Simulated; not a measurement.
# Ba2Pb: a trial structure relaxed

Where does Ba2Pb go from the start given, structure listed in a database for this formula (Pnma, No. 62)?

Computed with an electronic-structure code (DFT PBE, scalar-relativistic, plane waves, PAW, unless a step's input says otherwise).

**1. The starting structure**

Symmetry: Pnma, No. 62, orthorhombic system. The conventional cell has a = 8.901 Å, b = 5.755 Å, c = 10.743 Å, α = 90.00°, β = 90.00°, γ = 90.00°. Around Ba (site symmetry m) lie 5 Pb at 3.63 to 4.26 Å and 6 Ba at 4.17 to 4.47 Å. Ba (site symmetry m) has 4 Pb at 3.53 to 3.62 Å as nearest neighbours. Pb (site symmetry m) is surrounded by 7 Ba at 3.53 to 3.83 Å.

Coordinates:

```xyz
12
Lattice="8.9010 0.0000 0.0000 0.0000 5.7552 0.0000 0.0000 0.0000 10.7427" Properties=species:S:1:pos:R:3 pbc="T T T"
Ba    0.1730    1.4388    3.4519
Ba    8.7280    4.3164    7.2908
Ba    4.6235    1.4388    1.9195
Ba    4.2775    4.3164    8.8232
Ba    3.0774    4.3164    4.5173
Ba    5.8236    1.4388    6.2254
Ba    7.5279    4.3164    0.8540
Ba    1.3731    1.4388    9.8887
Pb    2.2136    1.4388    6.4598
Pb    6.6874    4.3164    4.2829
Pb    6.6641    1.4388    9.6542
Pb    2.2369    4.3164    1.0885
```

**2. Probe: one point at the start**

input.yaml

```yaml
crystal:
  lattice:
    - [8.90100294, 0.0, 0.0]
    - [0.0, 5.75521062, 0.0]
    - [0.0, 0.0, 10.74270703]
  atoms:
    - { symbol: Ba, position: [0.01943755, 0.25, 0.32132223] }
    - { symbol: Ba, position: [0.98056245, 0.75, 0.67867777] }
    - { symbol: Ba, position: [0.51943755, 0.25, 0.17867777] }
    - { symbol: Ba, position: [0.48056245, 0.75, 0.82132223] }
    - { symbol: Ba, position: [0.34573511, 0.75, 0.42050024] }
    - { symbol: Ba, position: [0.65426489, 0.25, 0.57949976] }
    - { symbol: Ba, position: [0.84573511, 0.75, 0.07949976] }
    - { symbol: Ba, position: [0.15426489, 0.25, 0.92050024] }
    - { symbol: Pb, position: [0.24868871, 0.25, 0.60132313] }
    - { symbol: Pb, position: [0.75131129, 0.75, 0.39867687] }
    - { symbol: Pb, position: [0.74868871, 0.25, 0.89867687] }
    - { symbol: Pb, position: [0.25131129, 0.75, 0.10132313] }
basis:
  ecutwfc: 420
kpoints:
  mp_grid: { grid: [2, 4, 2] }
hamiltonian:
  xc: pbe
scf:
  occupations: { method: gaussian, width: 0.1 }
  lower_state_search: "off"
output:
  forces: true
  stress: true
  eigenvalues: true
```

Launch:

```
$ dft run input.yaml --threads 1 --pin off --max-ram 2560MiB --backend cpu --events-out ev --progress --plain --runs-dir out
```

Standard output (excerpt; [...] marks lines left out):

```text
Warning: RAYON_NUM_THREADS=1 ignored (pool sized by the plan → 1); use --threads N
[...]
Pseudopotentials: kind: paw
Pseudopotential: Ba, paw, valence charge 10, recommended cutoff 420 eV (normal), Ba.paw
Pseudopotential: Pb, paw, valence charge 14, recommended cutoff 420 eV (normal), Pb.paw
Functional definition: PBE
[...]
Crystal: 12 atoms, lattice volume = 550.318 Å³
Basis set: ecut = 420 eV, 10757 PW (Γ), exchange–correlation on 120×80×144 points (8 copies of the dense FFT grid, shifted against one another)
Bands: 82, of which v1, the nominal top of the filled ones, is band 68 counted from 1 (67 counted from 0)
Symmetry: 8 space group operations
Space group: Pnma (ITA 62), of the structure as read, at distance tolerance 8.2e-5 Å
k-points: 12 of 16
[...]
SCF iter   1: F=—  HF=-95228.617135 eV  |F-HF|=—  |Δ(HF+E_count)|=         —  Δρ=1.17e-3  dr2=1.48e-2  ethr=1.77e-3  ⟨swp⟩=11.7  Hψ=5596  notcnv=0
[...]
SCF iter   8: F=-95228.621183 eV  HF=-95228.621183 eV  |F-HF|=1.51e-8  |Δ(HF+E_count)|=   3.95e-8  Δρ=1.24e-6  dr2=2.00e-8  ethr=7.35e-11  ⟨swp⟩=10.7  Hψ=4452  notcnv=0
[...]
SCF converged after 8 iterations
Free energy (F): -95228.621183 eV
[...]
E sigma→0 (E₀):  -95228.616842 eV
Entropy (-TS):   -0.008682 eV (-0.723 meV/atom)
Fermi energy:    7.687478 eV
[...]
--- Forces (eV/Å), atoms counted from 1 ---
  atom   1  Ba     0.00403999     0.00000000    -0.01812440
  atom   2  Ba    -0.00403999     0.00000000     0.01812440
  atom   3  Ba     0.00403999     0.00000000     0.01812440
  atom   4  Ba    -0.00403999     0.00000000    -0.01812440
  atom   5  Ba     0.03043652    -0.00000000    -0.02167208
  atom   6  Ba    -0.03043652    -0.00000000     0.02167208
  atom   7  Ba     0.03043652     0.00000000     0.02167208
  atom   8  Ba    -0.03043652     0.00000000    -0.02167208
[...]
--- Stress (GPa, compression-positive) ---
        0.051718       0.000000       0.000000
        0.000000       0.042482       0.000000
        0.000000       0.000000       0.049924
  P = ⅓ Tr σ = 0.0480 GPa (0.480 kbar)
--- Band table (eV; the first three rows and the last of 12) ---
[...]
```

Wall time 50 s (1 thread of Arm Neoverse V1, shared host); peak memory 0.88 GiB.

The gap decides the next run's mesh: 4×8×4 points.

**3. Relaxing cell and atoms**

Edit input.yaml of step 2 so:

```diff
@@ -21,3 +21,3 @@
 kpoints:
-  mp_grid: { grid: [2, 4, 2] }
+  mp_grid: { grid: [4, 8, 4] }
 hamiltonian:
@@ -26,3 +26,2 @@
   occupations: { method: gaussian, width: 0.1 }
-  lower_state_search: "off"
 output:
@@ -31 +30,6 @@
   eigenvalues: true
+relax:
+  adjacent_minimum: "off"
+  f_tol: 0.01
+  max_steps: 80
+  cell: { stress_tol: 0.05 }
```

Launch:

```
$ dft run input.yaml --threads 1 --pin off --max-ram 2560MiB --backend cpu --events-out ev --progress --plain --runs-dir out
```

Standard output:

```text
Warning: RAYON_NUM_THREADS=1 ignored (pool sized by the plan → 1); use --threads N
Engine: dft, aarch64-unknown-linux-gnu
[... 4 set-up lines as earlier in the session ...]
  parameter kappa = 0.804
  parameter beta = 0.06672455060314922
  exchange = pbe_x(kappa = kappa, mu = beta*pi^2/3)
  correlation = pbe_c(beta = beta)
Crystal: 12 atoms, lattice volume = 550.318 Å³
Basis set: ecut = 420 eV, 10757 PW (Γ), exchange–correlation on 120×80×144 points (8 copies of the dense FFT grid, shifted against one another)
Bands: 82, of which v1, the nominal top of the filled ones, is band 68 counted from 1 (67 counted from 0)
[... 2 set-up lines as earlier in the session ...]
k-points: 45 of 128
Non-local potential: Ba, projectors of the file, l = 0: 3, l = 1: 2, l = 2: 2, l = 3: 2
Non-local potential: Pb, projectors of the file, l = 0: 2, l = 1: 2, l = 2: 2, l = 3: 2
PAW form: soft (Blöchl's): semilocal exchange-correlation on the pseudo side does not see the compensation charge
PAW one-centre angular grid: Ba, 194 points (default); XC on 64 Gauss nodes
PAW one-centre angular grid: Pb, 590 points (default); XC on 64 Gauss nodes
Initial density: superposition of atomic densities (neutral atoms: chi_scale 0, normalization atom), corrected by the library's trained network
Initial wavefunctions: pseudopotential atomic-orbital guess
Functional: x = pbe(κ = 0.804, μ = 0.2195149727645171), c = pbe(β = 0.06672455060314922)
SCF iter   1: F=—  HF=-95228.662662 eV  |F-HF|=—  |Δ(HF+E_count)|=         —  Δρ=1.17e-3  dr2=1.38e-2  ethr=1.77e-3  ⟨swp⟩=12.2  Hψ=20807  notcnv=0
preconditioner: auto → Kerker (q_TF=auto, 2.161 Å⁻¹)  [metal: Δε(μ)=0.068 eV  Ē_g=12.717 eV  σ=0.100 eV  W_gap=0.33  n_scr=86 (ndim 8)  ℏωp=17.3 eV  f_vac=0.000  D(μ)=0.40/eV (n_scr^D=0)]
SCF iter   2: F=—  HF=-95228.670979 eV  |F-HF|=—  |Δ(HF+E_count)|=   8.32e-3  Δρ=7.22e-4  dr2=6.04e-3  ethr=1.02e-5  ⟨swp⟩=2.9  Hψ=7155  notcnv=0  defer=7
SCF iter   3: F=—  HF=-95228.671032 eV  |F-HF|=—  |Δ(HF+E_count)|=   5.27e-5  Δρ=3.04e-4  dr2=1.30e-3  ethr=4.44e-6  ⟨swp⟩=2.0  Hψ=4130  notcnv=0  defer=7
SCF iter   4: F=—  HF=-95228.671033 eV  |F-HF|=—  |Δ(HF+E_count)|=   1.79e-6  Δρ=1.05e-4  dr2=1.73e-4  ethr=9.56e-7  ⟨swp⟩=3.0  Hψ=5511  notcnv=0  defer=7
SCF iter   5: F=—  HF=-95228.671012 eV  |F-HF|=—  |Δ(HF+E_count)|=   2.11e-5  Δρ=4.80e-5  dr2=3.70e-5  ethr=1.27e-7  ⟨swp⟩=2.0  Hψ=3941  notcnv=0  defer=7
SCF iter   6: F=—  HF=-95228.670965 eV  |F-HF|=—  |Δ(HF+E_count)|=   4.72e-5  Δρ=6.99e-6  dr2=8.94e-7  ethr=2.72e-8  ⟨swp⟩=2.0  Hψ=6109  notcnv=0  defer=7
SCF iter   7: F=—  HF=-95228.670965 eV  |F-HF|=—  |Δ(HF+E_count)|=   5.22e-8  Δρ=2.66e-6  dr2=1.20e-7  ethr=6.57e-10  ⟨swp⟩=2.2  Hψ=6559  notcnv=0  defer=7
SCF iter   8: F=-95228.670965 eV  HF=-95228.670965 eV  |F-HF|=1.07e-8  |Δ(HF+E_count)|=   1.29e-8  Δρ=9.68e-7  dr2=1.65e-8  ethr=7.35e-11  ⟨swp⟩=11.4  Hψ=18971  notcnv=0
SCF 1 converged in 8 iterations: F = -95228.670965 eV  dr2 = 1.65e-8
relax step   1: F+E_penalty+E_count = -95228.67096506 eV  Δ(F+E_penalty+E_count) = +0.000e0 eV  max|allowed force component| = 2.895e-2 eV/Å  Δτ_max = 0.0000 Å  P = +0.066 GPa  Ω = 550.318 Å³  (8 SCF iters, dr2 threshold 1.00e-7 eV, accepted)
Crystal: 12 atoms, lattice volume = 551.344 Å³
Basis set: ecut = 420 eV, 10765 PW (Γ), exchange–correlation on 120×80×144 points (8 copies of the dense FFT grid, shifted against one another)
Initial density: handed on by an earlier stage of this run
Initial wavefunctions: those handed on with the density
iter 1 solved again at ethr=1.94e-6 eV; its pass at ethr=3.10e-3 eV (dr2=2.64e-3 eV) is discarded
SCF iter   1: F=—  HF=-95228.674021 eV  |F-HF|=—  |Δ(HF+E_count)|=         —  Δρ=5.46e-4  dr2=3.90e-3  ethr=1.94e-6  ⟨swp⟩=3.0  Hψ=18868  notcnv=0
eigensolver tolerance schedule calibrated: the retry pair's looser diagonalisation under-reported the residual by θ = 0.32 (0.10/decade); ethr = c·dr2/N_el runs at the constant in force after the calibration composes with the one it found (an armed cap, an earlier calibration), c = 9.8e-2
preconditioner: auto → Kerker (q_TF=auto, 2.161 Å⁻¹)  [metal: Δε(μ)=0.018 eV  Ē_g=12.718 eV  σ=0.100 eV  W_gap=0.10  n_scr=86 (ndim 8)  ℏωp=17.3 eV  f_vac=0.000  D(μ)=0.42/eV (n_scr^D=0)]
SCF iter   2: F=—  HF=-95228.673352 eV  |F-HF|=—  |Δ(HF+E_count)|=   6.69e-4  Δρ=3.01e-4  dr2=1.30e-3  ethr=1.94e-6  ⟨swp⟩=2.3  Hψ=6415  notcnv=0
SCF iter   3: F=—  HF=-95228.673058 eV  |F-HF|=—  |Δ(HF+E_count)|=   2.95e-4  Δρ=4.93e-5  dr2=3.95e-5  ethr=9.40e-7  ⟨swp⟩=2.0  Hψ=6392  notcnv=0
SCF iter   4: F=—  HF=-95228.673007 eV  |F-HF|=—  |Δ(HF+E_count)|=   5.10e-5  Δρ=1.25e-5  dr2=2.33e-6  ethr=2.86e-8  ⟨swp⟩=2.0  Hψ=4234  notcnv=0
SCF iter   5: F=—  HF=-95228.673007 eV  |F-HF|=—  |Δ(HF+E_count)|=   2.29e-7  Δρ=3.73e-6  dr2=1.82e-7  ethr=1.69e-9  ⟨swp⟩=2.2  Hψ=5754  notcnv=0
SCF iter   6: F=-95228.673007 eV  HF=-95228.673007 eV  |F-HF|=5.82e-10  |Δ(HF+E_count)|=   2.10e-8  Δρ=1.14e-6  dr2=1.10e-8  ethr=3.79e-11  ⟨swp⟩=7.8  Hψ=17413  notcnv=0
SCF 2 converged in 6 iterations: F = -95228.673007 eV  dr2 = 1.10e-8
relax step   2: F+E_penalty+E_count = -95228.67300676 eV  Δ(F+E_penalty+E_count) = -2.042e-3 eV  max|allowed force component| = 9.519e-3 eV/Å  Δτ_max = 0.0119 Å  P = -0.000 GPa  Ω = 551.344 Å³  energy of the carried Pulay correction = -3.457e-5 eV  (6 SCF iters, dr2 threshold 5.24e-8 eV, accepted)
Initial wavefunctions: pseudopotential atomic-orbital guess (no wavefunctions were taken with the density)
iter 1 solved again at ethr=2.46e-6 eV; its pass at ethr=3.10e-3 eV (dr2=3.34e-3 eV) is discarded
SCF iter   1: F=—  HF=-95228.673079 eV  |F-HF|=—  |Δ(HF+E_count)|=         —  Δρ=4.75e-6  dr2=4.62e-8  ethr=2.46e-6  ⟨swp⟩=3.1  Hψ=28744  notcnv=0
eigensolver tolerance schedule: the retry pair's looser diagonalisation over-reported the residual by 72312.59 of it (diagonalisation noise at an unbounded share of the residual, at the tolerance the schedule requests for it); recorded, not acted on — ethr = c·dr2/N_el stays at c = 1.0e-1
preconditioner: auto → Kerker (q_TF=auto, 2.161 Å⁻¹)  [metal: Δε(μ)=0.021 eV  Ē_g=12.719 eV  σ=0.100 eV  W_gap=0.12  n_scr=86 (ndim 8)  ℏωp=17.3 eV  f_vac=0.000  D(μ)=0.41/eV (n_scr^D=0)]
SCF iter   2: F=—  HF=-95228.673039 eV  |F-HF|=—  |Δ(HF+E_count)|=   3.97e-5  Δρ=1.93e-6  dr2=1.06e-8  ethr=3.40e-11  ⟨swp⟩=4.3  Hψ=11219  notcnv=0
SCF iter   3: F=—  HF=-95228.673039 eV  |F-HF|=—  |Δ(HF+E_count)|=   8.65e-8  Δρ=1.24e-6  dr2=5.64e-9  ethr=7.82e-12  ⟨swp⟩=1.0  Hψ=3690  notcnv=0
SCF iter   4: F=—  HF=-95228.673039 eV  |F-HF|=—  |Δ(HF+E_count)|=   5.63e-8  Δρ=3.56e-7  dr2=6.21e-10  ethr=4.15e-12  ⟨swp⟩=2.0  Hψ=6392  notcnv=0
SCF iter   5: F=-95228.673039 eV  HF=-95228.673039 eV  |F-HF|=1.46e-11  |Δ(HF+E_count)|=   1.69e-9  Δρ=1.18e-7  dr2=8.29e-11  ethr=1.00e-12  ⟨swp⟩=6.8  Hψ=19083  notcnv=0
SCF 3 converged in 5 iterations: F = -95228.673039 eV  dr2 = 8.29e-11
relax step   3: F+E_penalty+E_count = -95228.67303921 eV  Δ(F+E_penalty+E_count) = -3.245e-5 eV  max|allowed force component| = 9.517e-3 eV/Å  Δτ_max = 0.0000 Å  P = -0.000 GPa  Ω = 551.344 Å³  stress off target by 3.93e-2 GPa  SCF on the basis re-selected at this cell (its energy is not comparable with the rows above)  (5 SCF iters)
basis re-selected at this cell: Δ(F+E_penalty+E_count) = -3.245e-5 eV, ΔP = -0.000 GPa vs the last step (what re-selecting the basis moved, of the pressure what is left beyond the Pulay correction that the steps carried, after the strain that the cell walked since its last selection, with what the two solves' SCF thresholds leave and, on support functions, any second-order correction that the steps lacked; it is no measure of the basis error at this ecutwfc). This SCF's stress stands 3.93e-2 GPa from its target on what of the cell is left free (relax.cell.stress_tol is 5.00e-2 GPa) and its largest allowed force component is 9.52e-3 eV/Å (relax.f_tol is 1.00e-2 eV/Å): within both
SCF converged after 5 iterations
Free energy (F): -95228.673039 eV
Harris-Foulkes:  -95228.673039 eV  (|F-HF|=1.46e-11)
Internal energy: -95228.670969 eV  (E = F + TS)
E sigma→0 (E₀):  -95228.672004 eV
Entropy (-TS):   -0.002070 eV (-0.173 meV/atom)
Fermi energy:    7.687149 eV
--- Per-component energies (eV) ---
  E_band       = -790.673349
  E_kinetic    = 2507.160467
  E_local      = -8033.202476  (includes V_loc(G=0)·N_el)
  E_nonlocal   = 1852.883978
  E_hartree    = 3070.081041
  E_xc         = -2220.838579
  E_vxc        = -1607.497440  (∫ρ·V_xc dr)
  E_paw        = -83443.248681  (= ΣΔE_a)
  E_vpaw       = -1650.180278  (= ΣTr[D̂ρ^β])
  E_aug_tail   = 0.000183  (compensation charges beyond the density's cutoff)
  E_ewald      = -8961.506902
  E_smearing   = -0.002070  (= −TS)
  E_closure    = -0.000000  (closes the sum)
  Σ components = -95228.673039   (vs F -95228.673039, Δ=0.00e0)
--- Forces (eV/Å), atoms counted from 1 ---
  atom   1  Ba     0.00001774     0.00000000     0.00138674
  atom   2  Ba    -0.00001774    -0.00000000    -0.00138674
  atom   3  Ba     0.00001774     0.00000000    -0.00138674
  atom   4  Ba    -0.00001774     0.00000000     0.00138674
  atom   5  Ba    -0.00951676     0.00000000    -0.00041730
  atom   6  Ba     0.00951676    -0.00000000     0.00041730
  atom   7  Ba    -0.00951676    -0.00000000     0.00041730
  atom   8  Ba     0.00951676     0.00000000    -0.00041730
  atom   9  Pb    -0.00051506     0.00000000     0.00938686
  atom  10  Pb     0.00051506    -0.00000000    -0.00938686
  atom  11  Pb    -0.00051506    -0.00000000    -0.00938686
  atom  12  Pb     0.00051506     0.00000000     0.00938686
  max |Σ_I F_I| component: 1.73e-18 eV/Å
--- Stress (GPa, compression-positive) ---
       -0.039307       0.000000       0.000000
        0.000000       0.006510       0.000000
        0.000000       0.000000       0.031311
  P = ⅓ Tr σ = -0.0005 GPa (-0.005 kbar)
--- Band table (eV; the first three rows and the last of 45) ---
  k-point 0: bands = ["-21.0026", "-20.9945", "-20.9910", "-20.9863", "-20.6782", "-20.6742", "-20.6578", "-20.6566", "-8.2518", "-8.2507", "-8.2496", "-8.2463", "-8.2431", "-8.2394", "-8.2390", "-8.2386", "-8.2350", "-8.2292", "-8.2250", "-8.2236", "-8.2233", "-8.2216", "-8.2163", "-8.2133", "-8.2131", "-8.2082", "-8.2081", "-8.2063", "-6.3301", "-6.3296", "-6.3287", "-6.3106", "-6.2915", "-6.2641", "-6.2363", "-6.2099", "-6.1698", "-6.1462", "-6.1405", "-6.1063", "-6.0024", "-5.9569", "-5.9560", "-5.8803", "-5.8707", "-5.8509", "-5.8507", "-5.8304", "-5.8249", "-5.8006", "-5.7852", "-5.7768", "-0.1419", "0.2103", "0.2266", "0.2418", "5.8551", "5.9722", "6.4811", "6.5247", "6.6532", "6.6826", "6.8571", "6.8831", "6.9193", "7.2779", "7.4509", "7.6694", "7.6900", "7.7469", "8.3672", "8.3798", "8.3986", "8.7220", "8.7609", "8.9136", "8.9818", "9.2696", "9.2925", "9.5046", "9.5108", "9.5773"]
  k-point 1: bands = ["-21.0017", "-20.9963", "-20.9897", "-20.9867", "-20.6776", "-20.6748", "-20.6576", "-20.6568", "-8.2505", "-8.2495", "-8.2481", "-8.2450", "-8.2444", "-8.2419", "-8.2409", "-8.2397", "-8.2331", "-8.2298", "-8.2250", "-8.2246", "-8.2223", "-8.2217", "-8.2157", "-8.2134", "-8.2127", "-8.2096", "-8.2072", "-8.2064", "-6.3424", "-6.3393", "-6.3241", "-6.2990", "-6.2988", "-6.2331", "-6.2302", "-6.2238", "-6.1625", "-6.1489", "-6.1438", "-6.1177", "-5.9929", "-5.9559", "-5.9429", "-5.8822", "-5.8814", "-5.8798", "-5.8316", "-5.8229", "-5.8218", "-5.7996", "-5.7938", "-5.7827", "-0.0922", "0.1554", "0.2206", "0.2560", "5.9087", "6.0658", "6.3271", "6.4547", "6.5848", "6.6695", "6.7034", "6.8476", "7.0280", "7.2745", "7.5035", "7.5937", "7.8426", "8.1555", "8.3154", "8.3336", "8.5314", "8.6013", "8.6562", "8.9628", "9.0068", "9.1036", "9.1680", "9.2312", "9.4041", "9.7299"]
  k-point 2: bands = ["-20.9992", "-20.9992", "-20.9880", "-20.9880", "-20.6762", "-20.6762", "-20.6572", "-20.6572", "-8.2475", "-8.2475", "-8.2462", "-8.2462", "-8.2445", "-8.2445", "-8.2422", "-8.2422", "-8.2312", "-8.2312", "-8.2250", "-8.2250", "-8.2218", "-8.2218", "-8.2144", "-8.2144", "-8.2114", "-8.2114", "-8.2067", "-8.2067", "-6.3480", "-6.3480", "-6.3140", "-6.3140", "-6.2676", "-6.2676", "-6.2055", "-6.2055", "-6.1520", "-6.1520", "-6.1451", "-6.1451", "-5.9675", "-5.9675", "-5.9137", "-5.9137", "-5.8879", "-5.8879", "-5.8261", "-5.8261", "-5.8000", "-5.8000", "-5.7991", "-5.7991", "0.0287", "0.0287", "0.2427", "0.2427", "6.0701", "6.0701", "6.2916", "6.2916", "6.5431", "6.5431", "6.7264", "6.7264", "7.3225", "7.3225", "7.3921", "7.3921", "8.2079", "8.2079", "8.4483", "8.4483", "8.5074", "8.5074", "8.7710", "8.7710", "8.9182", "8.9182", "9.2632", "9.2632", "9.4277", "9.4277"]
  k-point 44: bands = ["-20.9919", "-20.9919", "-20.9919", "-20.9919", "-20.6676", "-20.6676", "-20.6676", "-20.6676", "-8.2440", "-8.2440", "-8.2440", "-8.2440", "-8.2371", "-8.2371", "-8.2371", "-8.2371", "-8.2275", "-8.2275", "-8.2275", "-8.2275", "-8.2167", "-8.2167", "-8.2167", "-8.2167", "-8.2091", "-8.2091", "-8.2091", "-8.2091", "-6.3542", "-6.3542", "-6.3542", "-6.3542", "-6.2784", "-6.2784", "-6.2784", "-6.2784", "-6.1729", "-6.1729", "-6.1729", "-6.1729", "-5.9515", "-5.9515", "-5.9515", "-5.9515", "-5.8272", "-5.8272", "-5.8272", "-5.8272", "-5.7837", "-5.7837", "-5.7837", "-5.7837", "0.2251", "0.2251", "0.2251", "0.2251", "5.9560", "5.9560", "5.9560", "5.9560", "7.0128", "7.0128", "7.0128", "7.0128", "7.2222", "7.2222", "7.2222", "7.2222", "8.4257", "8.4257", "8.4257", "8.4257", "8.7524", "8.7524", "8.7524", "8.7524", "9.2054", "9.2054", "9.2054", "9.2054", "9.7703", "9.7703"]
--- Relaxed structure (2 steps of the walk, 2 accepted, 1 SCFs on fresh bases) ---
  F+E_penalty+E_count = -95228.67303921 eV   max|allowed force component| = 9.517e-3 eV/Å   (the final SCF, on the basis selected at the relaxed cell)
  cell:  # Å, volume = 551.3438 Å³
    - [8.883436356086943, 0.0, 0.0]
    - [0.0, 5.7659762004922515, 0.0]
    - [0.0, 0.0, 10.763874778764439]
  atoms:
    - { symbol: Ba, position: [0.019861507896186795, 0.25, 0.3202706736314431] }
    - { symbol: Ba, position: [0.980138492103813, 0.7500000000000001, 0.6797293263685568] }
    - { symbol: Ba, position: [0.5198615078961868, 0.25, 0.17972932636855685] }
    - { symbol: Ba, position: [0.4801384921038132, 0.7500000000000001, 0.8202706736314431] }
    - { symbol: Ba, position: [0.345612234514799, 0.7500000000000001, 0.42065895328320213] }
    - { symbol: Ba, position: [0.6543877654852008, 0.25, 0.5793410467167979] }
    - { symbol: Ba, position: [0.845612234514799, 0.7500000000000001, 0.07934104671679788] }
    - { symbol: Ba, position: [0.15438776548520097, 0.25, 0.9206589532832021] }
    - { symbol: Pb, position: [0.24782872555003566, 0.25, 0.6018993234441028] }
    - { symbol: Pb, position: [0.7521712744499643, 0.7500000000000001, 0.3981006765558972] }
    - { symbol: Pb, position: [0.7478287255500355, 0.25, 0.8981006765558972] }
    - { symbol: Pb, position: [0.25217127444996434, 0.7500000000000001, 0.10189932344410281] }
```

It took 10 min on 1 thread of Arm Neoverse V1, shared host; peak memory 1.6 GiB.

The steps of the relaxation:

| step | energy from step 1 (eV/cell) | largest force component (eV/Å) | pressure (GPa) | volume (Å³) |
| --- | --- | --- | --- | --- |
| 1 | 0.0000 | 0.0290 | 0.07 | 550.32 |
| 2 | -0.0020 | 0.0095 | 0.00 | 551.34 |
| 3 | -0.0021 | 0.0095 | 0.00 | 551.34 |

Step 1 is the start. Step 3 repeats the geometry before it on a plane-wave basis chosen anew for that cell, so its energy need not be comparable with the rows above.

|  | before | after | change |
| --- | --- | --- | --- |
| a (Å) | 8.901 | 8.883 | -0.2 % |
| b (Å) | 5.755 | 5.766 | +0.2 % |
| c (Å) | 10.743 | 10.764 | +0.2 % |
| volume (Å³/atom) | 45.86 | 45.95 | +0.2 % |
| shortest distance (Å) | 3.530 | 3.530 | 0.0 % |
| space group (0.01 Å) | Pnma | Pnma | same |

The run keeps the 8 symmetry operations of the start, so it could not have lowered the symmetry.

(Part 1 of 2 ends here.)
